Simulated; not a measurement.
Input of a run:

The input input.yaml:

```yaml
crystal:
  lattice:
    - [1.6007210473, 0.9241767275, 5.2523521677]
    - [-1.6007210473, 0.9241767275, 5.2523521677]
    - [0.0, -1.8483534551, 5.2523521677]
  atoms:
    - { symbol: Mo, position: [0.002484, 0.003185, -0.011494] }
    - { symbol: Zr, position: [0.506545, 0.48244, 0.510389] }
    - { symbol: C, position: [0.753555, 0.741633, 0.735275] }
    - { symbol: C, position: [0.264965, 0.2716, 0.245339] }
hamiltonian:
  xc: pbesol
  pseudopotentials: { kind: paw }
kpoints:
  mp_grid: { grid: [10, 10, 10] }
scf:
  occupations: { method: fermi_dirac, width: 0.05 }
output:
  forces: true
  stress: true
  eigenvalues: true
```

Potentials or basis: built-in PAW.

The run is started by

```bash
$ dft run input.yaml --threads 2 --pin off --max-ram 5632MiB --backend cpu --events-out ev --progress --plain --runs-dir out
```

(1) What does it give for the pressure?

(2) Estimate the largest force.

Answers

(1) -8.7 GPa.

(2) 1.526 eV/Å.

Caveat: the PAW data sets come from PBE, with cores solved anew for the run's functional, which leaves a small shift of forces and pressure.
